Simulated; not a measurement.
# CaGeN: what a guessed cell relaxes into, part 2 of 2

Aim: relax a trial structure of CaGeN and see where it ends.

DFT PBE, scalar-relativistic, plane waves, PAW. The steps go on from the part before.

## Step 4: Relaxation on the finer mesh

The end of the coarse run is made exact in the group found at a tolerance of 0.06 Å and reduced to its primitive cell.

input.yaml

```yaml
crystal:
  lattice:
    - [3.8338490037, 0.0, 0.0]
    - [-1.9169245019, 3.3202106315, 0.0]
    - [0.0, 0.0, 4.0612345399]
  atoms:
    - { symbol: Ca, position: [0.0, 0.0, 0.0] }
    - { symbol: Ge, position: [0.3333333333, 0.6666666667, 0.5] }
    - { symbol: "N", position: [0.6666666667, 0.3333333333, 0.5] }
basis:
  ecutwfc: 420
kpoints:
  mp_grid: { grid: [12, 12, 12] }
hamiltonian:
  xc: pbe
scf:
  occupations: { method: gaussian, width: 0.1 }
output:
  forces: true
  stress: true
  eigenvalues: true
  write_density: true
  write_potential: true
  elf: true
  volumetric_format: npy
relax:
  adjacent_minimum: "off"
  f_tol: 0.01
  max_steps: 80
  cell: { stress_tol: 0.05 }
```

Command:

```
dft run input.yaml --threads 1 --pin off --max-ram 2560MiB --backend cpu --events-out ev --progress --plain --runs-dir out
```

Standard output, shortened:

```text
Warning: RAYON_NUM_THREADS=1 ignored (pool sized by the plan → 1); use --threads N
[...]
Pseudopotentials: kind: paw
Pseudopotential: Ca, paw, valence charge 10, recommended cutoff 420 eV (normal), Ca.paw
Pseudopotential: Ge, paw, valence charge 14, recommended cutoff 420 eV (normal), Ge.paw
Pseudopotential: N, paw, valence charge 5, recommended cutoff 420 eV (normal), N.paw
Functional definition: PBE
[...]
Crystal: 3 atoms, lattice volume = 51.696 Å³
Basis set: ecut = 420 eV, 1009 PW (Γ), exchange–correlation on 54×54×60 points (8 copies of the dense FFT grid, shifted against one another)
Bands: 19, of which v1, the nominal top of the filled ones, is band 15 counted from 1 (14 counted from 0)
Symmetry: 12 space group operations
Space group: P-6m2 (ITA 187), of the structure as read, at distance tolerance 3.7e-5 Å
k-points: 133 of 1728 (time reversal used)
[...]
  P = ⅓ Tr σ = -0.0132 GPa (-0.132 kbar)
--- Band table (eV; the first three rows and the last of 133) ---
  k-point 0: bands = ["-31.2272", "-14.8008", "-14.8008", "-14.6976", "-14.6976", "-14.6806", "-12.3311", "-12.1731", "-12.1731", "-5.3672", "4.1675", "6.3064", "6.3064", "6.5432", "10.2425", "12.0742", "12.0742", "13.0223", "13.9159"]
[...]
--- Relaxed structure (4 steps of the walk, 4 accepted, 1 SCFs on fresh bases) ---
  F+E_penalty+E_count = -6495.80044281 eV   max|allowed force component| = 1.136e-15 eV/Å   (the final SCF, on the basis selected at the relaxed cell)
  cell:  # Å, volume = 51.2080 Å³
    - [3.813688518418233, 2.871564269789361e-11, 2.243438444853183e-30]
    - [-1.9068442592339854, 3.3027511390568702, 2.5812762702278534e-19]
    - [-8.9234867490299e-34, 3.1573805126387543e-19, 4.065527250083561]
  atoms:
    - { symbol: Ca, position: [4.2441897960631714e-33, 2.2815794805272423e-33, -7.113341739312557e-35] }
    - { symbol: Ge, position: [0.3333333333333333, 0.6666666666666666, 0.49999999999999994] }
    - { symbol: N, position: [0.6666666666666666, 0.3333333333333333, 0.49999999999999994] }
```

Run time: 88 s. Hardware: 1 thread of AMD EPYC 7R43 (Zen 3), shared host; peak memory 0.51 GiB.

The steps of the relaxation:

```
step  energy from step 1 (eV/cell)  largest force component (eV/Å)  pressure (GPa)  volume (Å³)
   1                        0.0000                          0.0000           -0.79        51.70
   2                       -0.0021                          0.0000            0.01        51.15
   3                       -0.0022                          0.0000            0.00        51.20
   4                       -0.0022                          0.0000            0.00        51.21
   5                       -0.0017                          0.0000           -0.01        51.21
```

Step 1 is the start. Step 5 repeats the geometry before it on a plane-wave basis chosen anew for that cell, so its energy need not be comparable with the rows above.

|  | before | after | change |
| --- | --- | --- | --- |
| a (Å) | 3.834 | 3.814 | -0.5 % |
| b (Å) | 3.834 | 3.814 | -0.5 % |
| c (Å) | 4.061 | 4.066 | +0.1 % |
| volume (Å³/atom) | 17.23 | 17.07 | -0.9 % |
| shortest distance (Å) | 2.213 | 2.202 | -0.5 % |
| space group (0.01 Å) | P-6m2 | P-6m2 | same |

The run keeps the 12 symmetry operations of the start, so it could not have lowered the symmetry.

Density in a lattice plane of the grid's cell (edges 3.81 and 3.81 Å, at 0.500 of the third edge), which holds Ge and N.

Ten even steps from '0' (0.05 e/Å³) to '9' (44.04 e/Å³):
```
000000000000000000000000
000000000000000000000000
000000000000000000000000
000000000111000000000000
000000013431000000000000
000000258851000000000000
000001499730000000000000
000001465210000000000000
000001221000000000000000
000000000000000000000000
000000000000000000000000
000000000000000000000000
000000000000000000000000
000000000000000000000000
000000000000000000000000
000000000000000000000000
000000000000000000000000
000000000000000000000000
000000000000000000000000
000000000000000000000000
```
Columns run along the first of these edges and rows up along the second, over one cell in 24 and 20 even steps from the bottom left corner. Atoms in the plane (fractional): Ge at (0.33, 0.67), N at (0.67, 0.33).

ELF in the same plane.

Ten even steps from '0' (0.00) to '9' (0.80):
```
111223333333333333322111
112334444433444444322111
123344443322344444322111
233444431111234444322222
334443200000234443322222
334432000001244333344433
434321001001343344566554
433320000013434457888765
433321001233345789999875
433332223333468999999986
434444444334689998899986
434444443346899754689985
334444433468997422689975
334444334579985324899864
333333334689986668998643
222222235789999999987532
111122245789999999865322
111112235678899876543211
111112234456666554322111
111122333444444433322111
```
Columns run along the first of these edges and rows up along the second, over one cell in 24 and 20 even steps from the bottom left corner. Atoms in the plane (fractional): Ge at (0.33, 0.67), N at (0.67, 0.33).

Both are smooth fields of the valence electrons: close to the nuclei they are not physical.

The highest ELF values outside the cores: 0.85 beside N, off the lines to its neighbours, 0.7 Å from N; 0.80 beside Ge, off the lines to its neighbours, 1.3 Å from Ge.

## Step 5: Results

What follows sums up all 2 parts. Changes of volume or cell count from the first structure of part 1.

| quantity | value |
| --- | --- |
| symmetry at the end (tolerance 0.05 Å) | space group P-6m2 (No. 187) |
| conventional cell | a = 3.814 Å, b = 3.814 Å, c = 4.066 Å, α = 90.00°, β = 90.00°, γ = 120.00° |
| volume | 17.07 Å³/atom |
| energy over the elements (uncorrected; H, N, O, F and Cl as molecules) | +0.02 eV/atom |
| gap on the mesh | none (metal) |

**Reading.** The space group P-6m2 (No. 187) is kept, and the volume per atom shrinks by 13.7 % from the first guess. The formation energy of this structure is too near zero to say whether it is bound against the elements. No finished test with a distortion of lower symmetry is shown, so the end may be a saddle point. The final runs have no spin polarisation, so a magnetic state may lie lower.
